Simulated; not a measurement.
# C₁₂H₈N₂: a spread of methods and bases, part 2 of 2

Gaussian basis; the settings change from run to run.

## Step 8: RPBE/6-31++G**

Set apart from the defaults: atoms shaken by 0.03 Å.

in.yaml

```yaml
crystal:
  periodic: [false, false, false]
  atoms:
    - {symbol: C, position_ang: [-0.493316, -3.485518, -0.775689]}
    - {symbol: C, position_ang: [-1.735519, -3.205591, -0.100819]}
    - {symbol: C, position_ang: [-1.886197, -1.952976, 0.347887]}
    - {symbol: C, position_ang: [-0.987883, -0.950764, 0.189315]}
    - {symbol: N, position_ang: [-1.183743, 0.300513, 0.648055]}
    - {symbol: C, position_ang: [-0.282162, 1.257863, 0.471583]}
    - {symbol: C, position_ang: [-0.522673, 2.549817, 0.989280]}
    - {symbol: C, position_ang: [0.505830, 3.547946, 0.795466]}
    - {symbol: C, position_ang: [1.721269, 3.173972, 0.140835]}
    - {symbol: C, position_ang: [1.914326, 1.908486, -0.368300]}
    - {symbol: C, position_ang: [0.958983, 0.921594, -0.169145]}
    - {symbol: N, position_ang: [1.243800, -0.305392, -0.686613]}
    - {symbol: C, position_ang: [0.260088, -1.201867, -0.456408]}
    - {symbol: C, position_ang: [0.462519, -2.537082, -0.973486]}
    - {symbol: H, position_ang: [-0.370472, -4.493814, -1.181479]}
    - {symbol: H, position_ang: [-2.458652, -3.986283, 0.015408]}
    - {symbol: H, position_ang: [-2.922084, -1.700198, 0.868462]}
    - {symbol: H, position_ang: [-1.411445, 2.702205, 1.513620]}
    - {symbol: H, position_ang: [0.359764, 4.455816, 1.198481]}
    - {symbol: H, position_ang: [2.448835, 3.961465, 0.045781]}
    - {symbol: H, position_ang: [2.826754, 1.703676, -0.855355]}
    - {symbol: H, position_ang: [1.351549, -2.773395, -1.479850]}
basis:
  gaussian: {orbitals: "6-31++G**"}
hamiltonian: {xc: {name: RPBE}}
output: {forces: true}
```

On the command line:

```console
$ dft run in.yaml --threads 4 --pin off --events-out ev --progress --plain --max-ram 46080MiB --backend cuda --devices 0, --max-vram 37GiB
```

The program printed, cut to the lines that bear on the results:

```text
Functional definition: RPBE
  name "RPBE"
  cite "Hammer, Hansen & Nørskov, Phys. Rev. B 59, 7413 (1999) doi:10.1103/PhysRevB.59.7413"
  cite "Perdew, Burke & Ernzerhof, Phys. Rev. Lett. 77, 3865 (1996) doi:10.1103/PhysRevLett.77.3865"
[...]
3152 factors; their error is unknown
[...]
mean field -15555.47898420 eV, -571.6533087870 hartree, gradient 4.9e-5 eV, S^2 0.000000; 0 other end points of the search recorded, 0 dependent functions left out
[...]
reference -15555.47909501 eV, -571.6533128592 hartree; 47, 47 occupied and 267, 267 virtual orbitals, 3152 factors
Total energy: -15555.47909501 eV, -571.6533128592 hartree
Atom 0 at    -0.493316    -3.485518    -0.775689 Å, force    -0.863907    -1.360326    -0.235168 eV/Å
Atom 1 at    -1.735519    -3.205591    -0.100819 Å, force     1.817154    -1.091596    -1.051032 eV/Å
[...]
Atom 12 at     0.260088    -1.201867    -0.456408 Å, force     1.187852    -1.832971    -1.460267 eV/Å
Atom 13 at     0.462519    -2.537082    -0.973486 Å, force    -0.726963     0.792439     0.798917 eV/Å
Atom 14 at    -0.370472    -4.493814    -1.181479 Å, force     0.213994    -0.090934    -0.031213 eV/Å
Atom 15 at    -2.458652    -3.986283     0.015408 Å, force    -0.639201    -0.444633     0.160734 eV/Å
Atom 16 at    -2.922084    -1.700198     0.868462 Å, force     2.041748    -0.183149    -0.837762 eV/Å
Atom 17 at    -1.411445     2.702205     1.513620 Å, force    -1.666619     0.527636     0.922249 eV/Å
Atom 18 at     0.359764     4.455816     1.198481 Å, force    -0.391191     3.689564     1.419224 eV/Å
Atom 19 at     2.448835     3.961465     0.045781 Å, force     0.689677     0.283982    -0.236638 eV/Å
Atom 20 at     2.826754     1.703676    -0.855355 Å, force     1.212248    -0.595625    -0.753525 eV/Å
Atom 21 at     1.351549    -2.773395    -1.479850 Å, force     1.472996    -0.219086    -0.808258 eV/Å
Dipole moment:    -0.004359     0.006941     0.014492 e Å
```

Run time: 6.5 s. Hardware: 1 × H100 (card shared with other runs) with 4 threads of AMD EPYC 7R13, shared host.

Largest force 6.488 eV/Å, dipole 0.08 D.

## Step 9: wPBEh/6-31G*

This run has density fitting with def2-universal-jkfit, a grid of angular degree 23.

in.yaml

```yaml
crystal:
  periodic: [false, false, false]
  atoms:
    - {symbol: C, position_ang: [-0.502925, -3.487767, -0.805565]}
    - {symbol: C, position_ang: [-1.714218, -3.179727, -0.131072]}
    - {symbol: C, position_ang: [-1.943012, -1.930187, 0.354010]}
    - {symbol: C, position_ang: [-0.967054, -0.911607, 0.190936]}
    - {symbol: N, position_ang: [-1.204622, 0.306347, 0.670754]}
    - {symbol: C, position_ang: [-0.257268, 1.222969, 0.490751]}
    - {symbol: C, position_ang: [-0.456419, 2.540390, 0.982008]}
    - {symbol: C, position_ang: [0.502883, 3.487794, 0.805474]}
    - {symbol: C, position_ang: [1.714277, 3.179690, 0.131193]}
    - {symbol: C, position_ang: [1.943030, 1.930176, -0.353973]}
    - {symbol: C, position_ang: [0.967075, 0.911594, -0.190893]}
    - {symbol: N, position_ang: [1.204610, -0.306340, -0.670781]}
    - {symbol: C, position_ang: [0.257249, -1.222958, -0.490791]}
    - {symbol: C, position_ang: [0.456400, -2.540377, -0.982051]}
    - {symbol: H, position_ang: [-0.348132, -4.492528, -1.181631]}
    - {symbol: H, position_ang: [-2.461004, -3.955210, -0.005105]}
    - {symbol: H, position_ang: [-2.858418, -1.670385, 0.871863]}
    - {symbol: H, position_ang: [-1.388411, 2.750399, 1.492817]}
    - {symbol: H, position_ang: [0.348029, 4.492591, 1.181419]}
    - {symbol: H, position_ang: [2.461114, 3.955141, 0.005329]}
    - {symbol: H, position_ang: [2.858454, 1.670363, -0.871790]}
    - {symbol: H, position_ang: [1.388365, -2.750368, -1.492916]}
basis:
  gaussian: {orbitals: "6-31G*", fitting: {mean_field: def2-universal-jkfit}, final_grid: {core_spheres: 8, valence_spheres: 7, degree: 23}}
hamiltonian: {xc: {name: wPBEh}}
output: {forces: true}
```

On the command line:

```console
$ dft run in.yaml --threads 4 --pin off --events-out ev --progress --plain --max-ram 46080MiB --backend cpu
```

The program printed, cut to the lines that bear on the results:

```text
Functional definition: wPBEh
  name "wPBEh"
  cite "Heyd, Scuseria & Ernzerhof, J. Chem. Phys. 118, 8207 (2003) doi:10.1063/1.1564060"
  cite "Krukau, Vydrov, Izmaylov & Scuseria, J. Chem. Phys. 125, 224106 (2006) doi:10.1063/1.2404663"
  cite "Heyd & Scuseria, J. Chem. Phys. 120, 7274 (2004) doi:10.1063/1.1668634"
  cite "Ernzerhof & Perdew, J. Chem. Phys. 109, 3313 (1998) doi:10.1063/1.476928"
  cite "Perdew, Burke & Ernzerhof, Phys. Rev. Lett. 77, 3865 (1996) doi:10.1103/PhysRevLett.77.3865"
  parent pbe
[...]
1198 factors; integrals over basis functions are off by at most 5.3e-2 eV
1198 factors; integrals over basis functions are off by at most 1.8e-7 eV
[...]
mean field -15537.55341330 eV, -570.9945562069 hartree, gradient 1.7e-5 eV, S^2 0.000000; 0 other end points of the search recorded, 0 dependent functions left out
[...]
Atom 12 at     0.257249    -1.222958    -0.490791 Å, force    -0.053195    -0.090129    -0.001752 eV/Å
Atom 13 at     0.456400    -2.540377    -0.982051 Å, force     0.201853     0.053278    -0.081025 eV/Å
Atom 14 at    -0.348132    -4.492528    -1.181631 Å, force     0.008259    -0.085679    -0.029678 eV/Å
Atom 15 at    -2.461004    -3.955210    -0.005105 Å, force    -0.059496    -0.068455     0.008056 eV/Å
Atom 16 at    -2.858418    -1.670385     0.871863 Å, force    -0.071294     0.027926     0.042565 eV/Å
Atom 17 at    -1.388411     2.750399     1.492817 Å, force    -0.077302     0.009899     0.039951 eV/Å
Atom 18 at     0.348029     4.492591     1.181419 Å, force    -0.008148     0.085620     0.029871 eV/Å
Atom 19 at     2.461114     3.955141     0.005329 Å, force     0.059422     0.068493    -0.008185 eV/Å
Atom 20 at     2.858454     1.670363    -0.871790 Å, force     0.071316    -0.027947    -0.042469 eV/Å
Atom 21 at     1.388365    -2.750368    -1.492916 Å, force     0.077266    -0.009875    -0.040050 eV/Å
Dipole moment:     0.000002    -0.000001     0.000004 e Å
```

It took 6 s on 4 threads of AMD EPYC 7R13, shared host.

Largest force 0.391 eV/Å, dipole 0.00 D.

## Step 10: PBE/x2c-TZVPPall

Set apart from the defaults: atoms shaken by 0.08 Å, D3(BJ) with three-body dispersion, high accuracy.

in.yaml

```yaml
crystal:
  periodic: [false, false, false]
  atoms:
    - {symbol: C, position_ang: [-0.469611, -3.453707, -0.861127]}
    - {symbol: C, position_ang: [-1.787306, -3.299537, -0.172003]}
    - {symbol: C, position_ang: [-1.944582, -1.881392, 0.285008]}
    - {symbol: C, position_ang: [-0.967387, -0.909850, 0.183653]}
    - {symbol: N, position_ang: [-1.197565, 0.281011, 0.681733]}
    - {symbol: C, position_ang: [-0.212764, 1.262878, 0.476273]}
    - {symbol: C, position_ang: [-0.454140, 2.454903, 0.908599]}
    - {symbol: C, position_ang: [0.530415, 3.527140, 0.744168]}
    - {symbol: C, position_ang: [1.684101, 3.319454, 0.010900]}
    - {symbol: C, position_ang: [1.897876, 1.962407, -0.207823]}
    - {symbol: C, position_ang: [1.103720, 0.876589, -0.150296]}
    - {symbol: N, position_ang: [1.183251, -0.333920, -0.612153]}
    - {symbol: C, position_ang: [0.318946, -1.253183, -0.544760]}
    - {symbol: C, position_ang: [0.526289, -2.470930, -0.949595]}
    - {symbol: H, position_ang: [-0.224774, -4.591403, -1.123543]}
    - {symbol: H, position_ang: [-2.262466, -3.813673, -0.020646]}
    - {symbol: H, position_ang: [-2.746433, -1.599381, 0.923545]}
    - {symbol: H, position_ang: [-1.468826, 2.780519, 1.455534]}
    - {symbol: H, position_ang: [0.405646, 4.559374, 1.033439]}
    - {symbol: H, position_ang: [2.446932, 4.020774, -0.138372]}
    - {symbol: H, position_ang: [2.814314, 1.637002, -0.862079]}
    - {symbol: H, position_ang: [1.354164, -2.772309, -1.349089]}
basis:
  gaussian: {orbitals: x2c-TZVPPall}
hamiltonian: {xc: {name: PBE}, dispersion: d3bjatm}
accuracy: high
```

On the command line:

```console
$ dft run in.yaml --threads 4 --pin off --events-out ev --progress --plain --max-ram 46080MiB --backend cuda --devices 0, --max-vram 37GiB
```

The program printed:

```text
Functional definition: PBE
  name "PBE"
  cite "Perdew, Burke & Ernzerhof, Phys. Rev. Lett. 77, 3865 (1996) doi:10.1103/PhysRevLett.77.3865"
  parent pbe
  parameter kappa = 0.804
  parameter beta = 0.06672455060314922
  exchange = pbe_x(kappa = kappa, mu = beta*pi^2/3)
  correlation = pbe_c(beta = beta)
9814 factors; integrals over basis functions are off by at most 5.8e-7 eV
mean field evaluation 1: about -15512.2504 eV, gradient 1.0e2 eV
mean field evaluation 2: about -15481.9427 eV, gradient 1.5e2 eV
mean field evaluation 4: about -15535.4422 eV, gradient 3.2e1 eV
mean field evaluation 8: about -15538.0708 eV, gradient 1.0e0 eV
mean field evaluation 16: about -15538.0621 eV, gradient 1.2e-2 eV
mean field evaluation 32: about -15538.0621 eV, gradient 7.0e-8 eV
mean field -15538.06209129 eV, -571.0132497781 hartree, gradient 3.2e-8 eV, S^2 0.000000; 1 other end points of the search recorded, 0 dependent functions left out
reference -15538.06209670 eV, -571.0132499770 hartree; 47, 47 occupied and 499, 499 virtual orbitals, 9814 factors
Total energy: -15538.85012512 eV, -571.0422094873 hartree
Relativity: scalar
```

It took 34 s on 1 × H100 (card shared with other runs) with 4 threads of AMD EPYC 7R13, shared host; peak host memory 2.6 GiB.

## Step 11: All runs side by side

```csv
level,charge,multiplicity,geometry,functions,energy (eV),time
BHLYP/6-31G,0,1,relaxed,142,-15547.061,13 s
B3LYP5/def2-SVPD,1,2,"relaxed, point charge",344,-15524.283,30 s
HSE06/6-31++G**,0,3,relaxed,313,-15533.845,24 s
r2SCAN/def2-mTZVPP,0,1,relaxed,316,-15546.483,6.5 s
B97/6-31G*,0,1,shaken,226,-15513.935,10 s
r2SCAN50/x2c-TZVPPall,0,1,"relaxed, point charge",546,-15554.471,11 s
RPBE/6-31++G**,0,1,shaken,314,-15555.479,6.5 s
wPBEh/6-31G*,0,1,relaxed,226,-15537.553,6 s
PBE/x2c-TZVPPall,0,1,shaken,546,-15538.850,34 s
```

## Step 12: Results

What follows sums up all 2 parts.

| quantity | value |
| --- | --- |
| runs | 9 |
| quickest | wPBEh/6-31G*, 6 s |
| slowest | PBE/x2c-TZVPPall, 34 s |
| spread of total energies, same state and geometry | 9.5 eV |
| dipole, same state and geometry | 0.00 to 0.00 D |

In words: PBE/x2c-TZVPPall took 6 times as long as wPBEh/6-31G*. The jobs differ in tasks and options as well as level. The totals spread over 10 eV; they can't be compared across methods or bases. At the PBE0-D4/def2-TZVP geometry and in the same state, the sound runs without point charges leave forces up to 0.67 eV/Å (BHLYP/6-31G), against 78.5 eV/Å where the atoms were moved.
